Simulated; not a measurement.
# Al3Cu2: random packings

Aim: for Al3Cu2, throw the atoms together at random, relax, and see how far above the crystal the cells end.

Method: DFT PBE, scalar-relativistic, plane waves, PAW.

1 further run of the same task is left out (it didn't finish). Runs told in other sessions of the task aren't counted.

## (1) The structure to begin with

The structure is trigonal, space group P-3m1 (No. 164). Conventional cell: a = 4.143 Å, b = 4.143 Å, c = 5.040 Å, α = 90.00°, β = 90.00°, γ = 120.00°. Al (site symmetry -3m) is surrounded by 6 Cu at 2.52 Å. Al (site symmetry 3m) has 5 Cu at 2.46 to 2.58 Å and 3 Al at 2.82 Å in its first shell of neighbours. Around Cu (site symmetry 3m) lie 8 Al at 2.46 to 2.58 Å.

As a file:

```xyz
5
Lattice="4.1427 0.0000 0.0000 -2.0713 3.5876 0.0000 0.0000 0.0000 5.0403" Properties=species:S:1:pos:R:3 pbc="T T T"
Al    0.0000    0.0000    0.0000
Al    0.0000    2.3918    1.7701
Al    2.0713    1.1959    3.2702
Cu    0.0000    2.3918    4.2347
Cu    2.0713    1.1959    0.8056
```

It goes back to an entry of the Materials Project, which need not be the stable form.

This cell was relaxed beforehand with the same method: volume 14.98 Å³/atom, gap on the mesh none (metal).

Its energy, with the smearing taken to zero, is -14863.6723 eV for the 5-atom cell on a 12×12×8 mesh; differences below count from it.

## (2) Cell: atoms packed at random at 1.08 times the crystal's volume

9 Al, 6 Cu were thrown into a skewed cell at random, at 1.08 times a reference volume of the solid, and pushed apart as soft spheres.

The cell holds 9 Al, 6 Cu: a = 6.391 Å, b = 6.118 Å, c = 6.234 Å, α = 90.17°, β = 85.20°, γ = 92.12°.

## (3) Relaxation without symmetry, coarse mesh

A cheap relaxation: coarse mesh, no symmetry, loose thresholds.

Contents of input.yaml:

```yaml
crystal:
  lattice:
    - [6.383994, -0.115441, 0.264448]
    - [-0.115441, 6.116541, -0.006472]
    - [0.264448, -0.006472, 6.228751]
  atoms:
    - { symbol: Al, position: [0.9410260346, 0.4918021888, 0.2211295173] }
    - { symbol: Al, position: [0.9787139623, 0.9655491976, 0.5940221544] }
    - { symbol: Al, position: [0.5693942324, 0.9184683668, 0.8390023269] }
    - { symbol: Al, position: [0.1835631594, 0.2193447435, 0.8189547208] }
    - { symbol: Al, position: [0.8808026306, 0.7398222016, 0.9328050298] }
    - { symbol: Al, position: [0.494562001, 0.1606782706, 0.5511737084] }
    - { symbol: Al, position: [0.179388019, 0.2635616905, 0.3929266969] }
    - { symbol: Al, position: [0.4328068067, 0.0424502892, 0.1904054807] }
    - { symbol: Al, position: [0.2402582662, 0.7269570044, 0.062386838] }
    - { symbol: Cu, position: [0.5097503818, 0.5166360989, 0.7578212516] }
    - { symbol: Cu, position: [0.839716392, 0.134881705, 0.0444323848] }
    - { symbol: Cu, position: [0.7034692102, 0.8136595271, 0.3501674229] }
    - { symbol: Cu, position: [0.2893588345, 0.6953385451, 0.4689513475] }
    - { symbol: Cu, position: [0.5540596289, 0.4412430248, 0.1679854743] }
    - { symbol: Cu, position: [0.9092611713, 0.4458699345, 0.6466518821] }
  symmetry: { detect: false }
basis:
  ecutwfc: 420
kpoints:
  mp_grid: { grid: [2, 2, 2], shift: [0.5, 0.5, 0.5] }
hamiltonian:
  xc: pbe
scf:
  occupations: { method: gaussian, width: 0.1 }
  lower_state_search: "off"
output:
  forces: true
  stress: true
  eigenvalues: true
relax:
  adjacent_minimum: "off"
  f_tol: 0.04
  max_steps: 70
  cell: { stress_tol: 0.3 }
```

Command:

```console
$ dft run input.yaml --threads 2 --pin off --max-ram 5120MiB --backend cpu --events-out ev --progress --plain --runs-dir out
```

Log (excerpt; [...] marks lines left out):

```text
Warning: RAYON_NUM_THREADS=2 ignored (pool sized by the plan → 2); use --threads N
[...]
Pseudopotentials: kind: paw
Pseudopotential: Al, paw, valence charge 3, recommended cutoff 420 eV (normal), Al.paw
Pseudopotential: Cu, paw, valence charge 19, recommended cutoff 420 eV (normal), Cu.paw
Functional definition: PBE
[...]
Crystal: 15 atoms, lattice volume = 242.709 Å³
Basis set: ecut = 420 eV, 4751 PW (Γ), exchange–correlation on 90×90×90 points (8 copies of the dense FFT grid, shifted against one another)
Bands: 86, of which v1, the nominal top of the filled ones, is band 71 counted from 1 (70 counted from 0)
Symmetry: 1 space group operations
k-points: 4 of 8 (time reversal used)
[...]
SCF iter   1: F=—  HF=-44583.918041 eV  |F-HF|=—  |Δ(HF+E_count)|=         —  Δρ=5.08e-3  dr2=1.76e-1  ethr=1.77e-3  ⟨swp⟩=6.8  Hψ=1413  notcnv=0  defer=5
[...]
relax step   1: F+E_penalty+E_count = -44583.88275700 eV  Δ(F+E_penalty+E_count) = +0.000e0 eV  max|allowed force component| = 2.387e0 eV/Å  Δτ_max = 0.0000 Å  P = +3.510 GPa  Ω = 242.709 Å³  (9 SCF iters, dr2 threshold 1.00e-7 eV, accepted)
[...]
relax step   6: F+E_penalty+E_count = -44588.88855430 eV  Δ(F+E_penalty+E_count) = -4.310e-1 eV  max|allowed force component| = 4.147e-1 eV/Å  Δτ_max = 0.1943 Å  P = -0.072 GPa  Ω = 233.304 Å³  energy of the carried Pulay correction = +3.828e-3 eV  (8 SCF iters, dr2 threshold 1.50e-6 eV, accepted)
[...]
relax step  11: F+E_penalty+E_count = -44589.30201591 eV  Δ(F+E_penalty+E_count) = -3.689e-3 eV  max|allowed force component| = 6.849e-2 eV/Å  Δτ_max = 0.0842 Å  P = -0.176 GPa  Ω = 230.397 Å³  energy of the carried Pulay correction = +5.041e-3 eV  (8 SCF iters, dr2 threshold 3.65e-7 eV, accepted)
[...]
relax step  16: F+E_penalty+E_count = -44589.56380152 eV  Δ(F+E_penalty+E_count) = -1.775e-1 eV  max|allowed force component| = 3.559e-1 eV/Å  Δτ_max = 0.1944 Å  P = +0.160 GPa  Ω = 225.774 Å³  energy of the carried Pulay correction = +7.003e-3 eV  (8 SCF iters, dr2 threshold 1.50e-6 eV, accepted)
[...]
relax step  21: F+E_penalty+E_count = -44589.90260838 eV  Δ(F+E_penalty+E_count) = -3.080e-2 eV  max|allowed force component| = 1.332e-1 eV/Å  Δτ_max = 0.1437 Å  P = +0.029 GPa  Ω = 223.604 Å³  energy of the carried Pulay correction = +7.937e-3 eV  (8 SCF iters, dr2 threshold 5.16e-7 eV, accepted)
relax step  22: F+E_penalty+E_count = -44589.94524439 eV  Δ(F+E_penalty+E_count) = -4.264e-2 eV  max|allowed force component| = 2.701e-1 eV/Å  Δτ_max = 0.1854 Å  P = -0.295 GPa  Ω = 223.174 Å³  energy of the carried Pulay correction = +8.123e-3 eV  (8 SCF iters, dr2 threshold 1.11e-6 eV, accepted)
```

## (4) The output, continued: atoms packed at random at 1.08 times the crystal's volume

The log, continued:

```text
relax step  23: F+E_penalty+E_count = -44590.12602587 eV  Δ(F+E_penalty+E_count) = -1.808e-1 eV  max|allowed force component| = 4.777e-1 eV/Å  Δτ_max = 0.1985 Å  P = -0.532 GPa  Ω = 222.013 Å³  energy of the carried Pulay correction = +8.628e-3 eV  (8 SCF iters, dr2 threshold 1.50e-6 eV, accepted)
relax step  24: F+E_penalty+E_count = -44590.30524636 eV  Δ(F+E_penalty+E_count) = -1.792e-1 eV  max|allowed force component| = 1.085e0 eV/Å  Δτ_max = 0.1969 Å  P = -0.199 GPa  Ω = 219.466 Å³  energy of the carried Pulay correction = +9.743e-3 eV  (8 SCF iters, dr2 threshold 1.50e-6 eV, accepted)
relax step  25: F+E_penalty+E_count = -44590.45657150 eV  Δ(F+E_penalty+E_count) = -1.513e-1 eV  max|allowed force component| = 4.990e-1 eV/Å  Δτ_max = 0.1956 Å  P = -0.076 GPa  Ω = 217.415 Å³  energy of the carried Pulay correction = +1.065e-2 eV  (8 SCF iters, dr2 threshold 1.50e-6 eV, accepted)
relax step  26: F+E_penalty+E_count = -44590.73594701 eV  Δ(F+E_penalty+E_count) = -2.794e-1 eV  max|allowed force component| = 2.205e-1 eV/Å  Δτ_max = 0.2000 Å  P = +0.328 GPa  Ω = 215.042 Å³  energy of the carried Pulay correction = +1.171e-2 eV  (9 SCF iters, dr2 threshold 1.50e-6 eV, accepted)
relax step  27: F+E_penalty+E_count = -44590.53256779 eV  Δ(F+E_penalty+E_count) = +2.034e-1 eV  max|allowed force component| = 5.132e-1 eV/Å  Δτ_max = 0.1949 Å  P = +3.028 GPa  Ω = 210.441 Å³  energy of the carried Pulay correction = +1.380e-2 eV  (8 SCF iters, dr2 threshold 1.50e-6 eV, rejected (line search))
relax step  28: F+E_penalty+E_count = -44590.83320749 eV  Δ(F+E_penalty+E_count) = -9.726e-2 eV  max|allowed force component| = 1.124e-1 eV/Å  Δτ_max = 0.0975 Å  P = -0.066 GPa  Ω = 215.474 Å³  energy of the carried Pulay correction = +1.152e-2 eV  (10 SCF iters, accepted)
relax step  29: F+E_penalty+E_count = -44590.85565213 eV  Δ(F+E_penalty+E_count) = -2.244e-2 eV  max|allowed force component| = 1.710e-1 eV/Å  Δτ_max = 0.0951 Å  P = +0.114 GPa  Ω = 215.345 Å³  energy of the carried Pulay correction = +1.157e-2 eV  (7 SCF iters, dr2 threshold 1.50e-6 eV, accepted)
relax step  30: F+E_penalty+E_count = -44590.85995857 eV  Δ(F+E_penalty+E_count) = -4.306e-3 eV  max|allowed force component| = 7.370e-2 eV/Å  Δτ_max = 0.0683 Å  P = +0.154 GPa  Ω = 215.125 Å³  energy of the carried Pulay correction = +1.167e-2 eV  (7 SCF iters, dr2 threshold 1.50e-6 eV, accepted)
relax step  31: F+E_penalty+E_count = -44590.88037789 eV  Δ(F+E_penalty+E_count) = -2.042e-2 eV  max|allowed force component| = 2.212e-2 eV/Å  Δτ_max = 0.0189 Å  P = -0.134 GPa  Ω = 215.794 Å³  energy of the carried Pulay correction = +1.137e-2 eV  (6 SCF iters, dr2 threshold 1.50e-6 eV, accepted)
Basis set: ecut = 420 eV, 4179 PW (Γ), exchange–correlation on 80×90×90 points (8 copies of the dense FFT grid, shifted against one another)
Initial wavefunctions: pseudopotential atomic-orbital guess (no wavefunctions were taken with the density)
iter 1 solved again at ethr=6.05e-7 eV; its pass at ethr=3.10e-3 eV (dr2=8.53e-4 eV) is discarded
SCF iter   1: F=—  HF=-44590.874848 eV  |F-HF|=—  |Δ(HF+E_count)|=         —  Δρ=8.29e-4  dr2=5.54e-5  ethr=6.05e-7  ⟨swp⟩=3.0  Hψ=2071  notcnv=0
preconditioner: auto → Resta (q_TF=auto, 2.541 Å⁻¹)  ε∞=13.9  [insulator: Δε(μ)=0.332 eV  Ē_g=6.800 eV  σ=0.100 eV  W_gap=0.98  n_scr=64 (ndim 8)  ℏωp=24.4 eV  f_vac=0.000  D(μ)=0.47/eV (n_scr^D=0)  ε∞_Penn≈13.9]
SCF iter   2: F=—  HF=-44590.877253 eV  |F-HF|=—  |Δ(HF+E_count)|=   2.40e-3  Δρ=4.75e-4  dr2=7.56e-5  ethr=3.93e-8  ⟨swp⟩=2.0  Hψ=562  notcnv=0
SCF iter   3: F=—  HF=-44590.878047 eV  |F-HF|=—  |Δ(HF+E_count)|=   7.94e-4  Δρ=1.03e-4  dr2=1.75e-6  ethr=3.93e-8  ⟨swp⟩=2.0  Hψ=447  notcnv=0
SCF iter   4: F=—  HF=-44590.877985 eV  |F-HF|=—  |Δ(HF+E_count)|=   6.19e-5  Δρ=7.03e-6  dr2=2.57e-8  ethr=1.24e-9  ⟨swp⟩=2.0  Hψ=626  notcnv=0
SCF iter   5: F=—  HF=-44590.877985 eV  |F-HF|=—  |Δ(HF+E_count)|=   3.03e-7  Δρ=4.92e-6  dr2=2.47e-8  ethr=1.82e-11  ⟨swp⟩=2.0  Hψ=626  notcnv=0
SCF iter   6: F=—  HF=-44590.877985 eV  |F-HF|=—  |Δ(HF+E_count)|=   3.27e-8  Δρ=4.03e-6  dr2=2.11e-8  ethr=1.75e-11  ⟨swp⟩=2.0  Hψ=622  notcnv=0
SCF iter   7: F=-44590.877985 eV  HF=-44590.877985 eV  |F-HF|=4.22e-10  |Δ(HF+E_count)|=   5.01e-9  Δρ=5.32e-7  dr2=3.43e-10  ethr=3.83e-12  ⟨swp⟩=2.8  Hψ=1184  notcnv=0
SCF 32 converged in 7 iterations: F = -44590.877985 eV  dr2 = 3.43e-10
relax step  32: F+E_penalty+E_count = -44590.87798532 eV  Δ(F+E_penalty+E_count) = +2.393e-3 eV  max|allowed force component| = 2.231e-2 eV/Å  Δτ_max = 0.0000 Å  P = -0.113 GPa  Ω = 215.794 Å³  stress off target by 2.60e-1 GPa  SCF on the basis re-selected at this cell (its energy is not comparable with the rows above)  (7 SCF iters)
basis re-selected at this cell: Δ(F+E_penalty+E_count) = +2.393e-3 eV, ΔP = +0.021 GPa vs the last step (what re-selecting the basis moved, of the pressure what is left beyond the Pulay correction that the steps carried, after the strain that the cell walked since its last selection, with what the two solves' SCF thresholds leave and, on support functions, any second-order correction that the steps lacked; it is no measure of the basis error at this ecutwfc). The dense FFT grid was sized anew with the basis: this SCF ran on 40×45×45 points, the steps before it on 45×45×45, so part of this shift can come from that change (see relax.cell in the input reference). This SCF's stress stands 2.60e-1 GPa from its target on what of the cell is left free (relax.cell.stress_tol is 3.00e-1 GPa) and its largest allowed force component is 2.23e-2 eV/Å (relax.f_tol is 4.00e-2 eV/Å): within both
SCF converged after 7 iterations
Free energy (F): -44590.877985 eV
Harris-Foulkes:  -44590.877985 eV  (|F-HF|=4.22e-10)
Internal energy: -44590.875638 eV  (E = F + TS)
E sigma→0 (E₀):  -44590.876812 eV
Entropy (-TS):   -0.002347 eV (-0.156 meV/atom)
Fermi energy:    11.100761 eV
--- Per-component energies (eV) ---
  E_band       = -2693.767076
  E_kinetic    = 2005.751781
  E_local      = -35044.545398  (includes V_loc(G=0)·N_el)
  E_nonlocal   = 2422.475179
  E_hartree    = 15806.105662
  E_xc         = -897.312890
  E_vxc        = -957.121889  (∫ρ·V_xc dr)
  E_paw        = -14177.176525  (= ΣΔE_a)
  E_vpaw       = -2732.537219  (= ΣTr[D̂ρ^β])
  E_aug_tail   = 0.001680  (compensation charges beyond the density's cutoff)
  E_ewald      = -14706.175127
  E_smearing   = -0.002347  (= −TS)
  E_closure    = 0.000000  (closes the sum)
  Σ components = -44590.877985   (vs F -44590.877985, Δ=0.00e0)
--- Forces (eV/Å), atoms counted from 1 ---
  atom   1  Al    -0.00538593     0.00201828     0.01119088
  atom   2  Al    -0.00595651    -0.00638226    -0.01093986
  atom   3  Al     0.00787795     0.00520761    -0.00098479
  atom   4  Al     0.00323224    -0.01895663    -0.00367363
  atom   5  Al    -0.00458355     0.00188303     0.00374848
  atom   6  Al     0.00804996    -0.00654651     0.01424443
  atom   7  Al    -0.00217502     0.00545860    -0.02231114
  atom   8  Al     0.00136547     0.00229905     0.00196217
  atom   9  Al     0.00621273     0.01108469    -0.00284228
  atom  10  Cu     0.01630699     0.00661811    -0.00188534
  atom  11  Cu     0.00430714    -0.00554784    -0.00116784
  atom  12  Cu     0.00148900    -0.01399654    -0.01099130
  atom  13  Cu    -0.01274000     0.00820802     0.00928902
  atom  14  Cu    -0.01174904     0.00654949    -0.00204258
  atom  15  Cu    -0.00625090     0.00210280     0.01640348
  max |Σ_I F_I| component: 5.25e-7 eV/Å
--- Stress (GPa, compression-positive) ---
       -0.000072      -0.065105      -0.062735
       -0.065105      -0.203801      -0.050386
       -0.062735      -0.050386      -0.134570
  P = ⅓ Tr σ = -0.1128 GPa (-1.128 kbar)
--- Band table (eV) ---
  k-point 0: bands = ["-102.1344", "-102.1157", "-102.1084", "-102.0964", "-102.0754", "-102.0746", "-59.5401", "-59.5311", "-59.5296", "-59.5275", "-59.5239", "-59.5045", "-59.4946", "-59.4920", "-59.4798", "-59.4629", "-59.4618", "-59.4563", "-59.4352", "-59.4222", "-59.3929", "-59.3864", "-59.3764", "-59.3673", "1.1365", "2.6165", "2.9005", "3.0985", "4.1186", "4.8551", "5.8348", "6.1377", "6.3324", "6.4861", "6.6583", "6.7700", "6.8466", "6.9018", "7.0009", "7.0474", "7.1857", "7.2425", "7.2742", "7.3353", "7.3850", "7.4451", "7.4977", "7.5404", "7.5955", "7.6346", "7.7186", "7.7449", "7.8311", "7.8765", "7.9317", "7.9461", "8.0362", "8.1007", "8.1366", "8.1924", "8.3939", "8.6134", "8.7501", "8.8460", "8.9959", "9.2790", "9.3629", "9.7047", "10.2190", "10.4228", "10.7512", "11.2738", "11.7177", "12.6469", "12.9132", "13.2287", "13.4314", "13.6819", "14.2546", "14.4415", "14.9128", "15.1899", "15.5630", "15.7265", "15.8764", "16.3681"]
  k-point 1: bands = ["-102.1344", "-102.1157", "-102.1084", "-102.0964", "-102.0754", "-102.0746", "-59.5401", "-59.5311", "-59.5296", "-59.5275", "-59.5239", "-59.5045", "-59.4946", "-59.4920", "-59.4798", "-59.4629", "-59.4618", "-59.4563", "-59.4352", "-59.4222", "-59.3929", "-59.3864", "-59.3764", "-59.3673", "1.1721", "2.5588", "2.6923", "3.3038", "4.2204", "4.8060", "5.9509", "6.0494", "6.2961", "6.4643", "6.5610", "6.6758", "6.8291", "6.8711", "7.0285", "7.1029", "7.1789", "7.2522", "7.2802", "7.3421", "7.3742", "7.4358", "7.4620", "7.5390", "7.6193", "7.6754", "7.7537", "7.7738", "7.8138", "7.8818", "7.9654", "7.9967", "8.0281", "8.0840", "8.2325", "8.3253", "8.4400", "8.5527", "8.6703", "8.8854", "9.1046", "9.2360", "9.4604", "9.6496", "10.1583", "10.2651", "10.6919", "11.2826", "11.6765", "12.3527", "12.7122", "13.1975", "13.7937", "13.9335", "14.1395", "14.3869", "14.8095", "15.1443", "15.4508", "15.7385", "15.9740", "16.5654"]
  k-point 2: bands = ["-102.1344", "-102.1157", "-102.1084", "-102.0964", "-102.0754", "-102.0746", "-59.5401", "-59.5311", "-59.5296", "-59.5275", "-59.5239", "-59.5045", "-59.4946", "-59.4920", "-59.4798", "-59.4629", "-59.4618", "-59.4563", "-59.4352", "-59.4222", "-59.3929", "-59.3864", "-59.3764", "-59.3673", "0.8083", "2.8295", "3.5210", "3.8364", "4.1707", "4.8508", "5.1095", "5.4459", "5.6192", "6.0157", "6.5388", "6.7940", "6.9136", "6.9849", "7.0601", "7.1307", "7.2015", "7.2321", "7.2757", "7.3277", "7.3818", "7.4243", "7.4700", "7.5092", "7.5837", "7.6504", "7.7225", "7.7516", "7.8152", "7.8825", "7.9404", "7.9844", "8.0489", "8.0911", "8.0973", "8.1416", "8.2532", "8.2913", "8.3646", "8.5718", "8.7213", "9.8790", "10.1611", "10.4010", "10.6395", "10.9417", "11.7649", "11.9116", "12.3543", "12.5496", "12.8239", "13.5505", "13.8300", "14.1271", "14.3160", "14.4114", "14.5555", "14.8768", "14.9610", "15.0401", "15.2258", "15.4996"]
  k-point 3: bands = ["-102.1344", "-102.1157", "-102.1084", "-102.0964", "-102.0754", "-102.0746", "-59.5401", "-59.5311", "-59.5296", "-59.5275", "-59.5239", "-59.5045", "-59.4946", "-59.4920", "-59.4798", "-59.4629", "-59.4618", "-59.4563", "-59.4352", "-59.4222", "-59.3929", "-59.3864", "-59.3764", "-59.3673", "0.9433", "2.5016", "3.3520", "3.6017", "4.0066", "5.0565", "5.6651", "5.8688", "6.0258", "6.1944", "6.5831", "6.6585", "6.7873", "6.9158", "7.0954", "7.1572", "7.2066", "7.2734", "7.2967", "7.3495", "7.3847", "7.4189", "7.4656", "7.4903", "7.5546", "7.6273", "7.7128", "7.8037", "7.8310", "7.9045", "7.9642", "7.9880", "8.0254", "8.0731", "8.1414", "8.2033", "8.2392", "8.3971", "8.4892", "8.6613", "8.8163", "8.9996", "9.2442", "9.8528", "10.2374", "10.5278", "11.8509", "12.0767", "12.2380", "12.3943", "12.7245", "13.6876", "13.9063", "13.9919", "14.0828", "14.4661", "15.1557", "15.2995", "15.5546", "15.8195", "16.0707", "16.2288"]
--- Relaxed structure (31 steps of the walk, 29 accepted, 1 SCFs on fresh bases) ---
  F+E_penalty+E_count = -44590.87798532 eV   max|allowed force component| = 2.231e-2 eV/Å   (the final SCF, on the basis selected at the relaxed cell)
  cell:  # Å, volume = 215.7936 Å³
    - [5.917307730962516, -0.8229092463372762, 0.30046573214689515]
    - [-0.7798749276984914, 5.955737679940967, -0.19720136965255852]
    - [0.27582550226685565, -0.22901346043719495, 6.255923276601269]
  atoms:
    - { symbol: Al, position: [0.8916799453170877, 0.5526132211733639, 0.3345682784111673] }
    - { symbol: Al, position: [0.9074601491463257, 0.9646087944963481, 0.5342430806245347] }
    - { symbol: Al, position: [0.5943932649945431, 0.9895246355700494, 0.876792095804115] }
    - { symbol: Al, position: [0.23717437360155644, 0.16388917900026834, 0.8063525974513834] }
    - { symbol: Al, position: [0.8940224041607963, 0.7445718032024533, 0.939558180218724] }
    - { symbol: Al, position: [0.5826863850733645, 0.1721364774921248, 0.4697591072911006] }
    - { symbol: Al, position: [0.26639705558396404, 0.403401648534409, 0.40467420639513957] }
    - { symbol: Al, position: [0.24536224147095137, -0.03061959126259481, 0.2090632206743364] }
    - { symbol: Al, position: [0.2637587748613958, 0.5795696439213472, -0.01401036688995936] }
    - { symbol: Cu, position: [0.585548397705643, 0.5749799196468159, 0.667271019299028] }
    - { symbol: Cu, position: [0.9205301330400625, 0.16599875345755602, 0.1373187240107417] }
    - { symbol: Cu, position: [0.5784868528849446, 0.7740448023031699, 0.2718186777807081] }
    - { symbol: Cu, position: [0.24708173011260828, 0.782912205177121, 0.6060109208966599] }
    - { symbol: Cu, position: [0.5756931699774428, 0.37589900422621486, 0.06326540764662147] }
    - { symbol: Cu, position: [0.9158558529693156, 0.3627322914613547, 0.7321310867857] }
```

Run time: 6 min. Hardware: 2 threads of Intel Xeon at 2.50GHz (Skylake/Cascade Lake), shared host; peak memory 0.58 GiB.

Step by step, one in 2:

| step | energy from step 1 (eV/cell) | largest force component (eV/Å) | pressure (GPa) | volume (Å³) |
| --- | --- | --- | --- | --- |
| 1 | 0.0000 | 2.3875 | 3.51 | 242.71 |
| 3 | -3.3558 | 1.2170 | 0.53 | 240.08 |
| 5 | -4.5748 | 0.5256 | 0.34 | 235.16 |
| 7 | -5.2835 | 0.2598 | 0.12 | 230.65 |
| 9 | -5.4048 | 0.1172 | 0.05 | 230.23 |
| 11 | -5.4193 | 0.0685 | -0.18 | 230.40 |
| 13 | -5.4267 | 0.1005 | 0.25 | 229.06 |
| 15 | -5.5036 | 0.1961 | 0.03 | 227.08 |
| 17 | -5.8595 | 0.2664 | 0.30 | 224.75 |
| 19 | -5.9466 | 0.1334 | 0.03 | 225.26 |
| 21 | -6.0199 | 0.1332 | 0.03 | 223.60 |
| 23 | -6.2433 | 0.4777 | -0.53 | 222.01 |
| 25 | -6.5738 | 0.4990 | -0.08 | 217.41 |
| 27x | -6.6498 | 0.5132 | 3.03 | 210.44 |
| 29 | -6.9729 | 0.1710 | 0.11 | 215.35 |
| 31 | -6.9976 | 0.0221 | -0.13 | 215.79 |
| 32 | -6.9952 | 0.0223 | -0.11 | 215.79 |

Step 1 is the start. Step 32 repeats the geometry before on a plane-wave basis chosen anew for that cell, so the energy can jump there without any move; the table keeps such jumps. 2 steps were tried and not accepted (18, 27; marked x where the table lists them).

| input's cell | before | after | change |
| --- | --- | --- | --- |
| a (Å) | 6.391 | 5.982 | -6.4 % |
| b (Å) | 6.118 | 6.010 | -1.8 % |
| c (Å) | 6.234 | 6.266 | +0.5 % |
| α (°) | 90.17 | 94.28 | +4.12° |
| β (°) | 85.20 | 84.33 | -0.86° |
| γ (°) | 92.12 | 105.45 | +13.33° |
| volume (Å³/atom) | 16.18 | 14.39 | -11.1 % |

Largest move: Al8, 1.09 Å, apart from the change of the cell.

(Continued in part 2 of 2.)
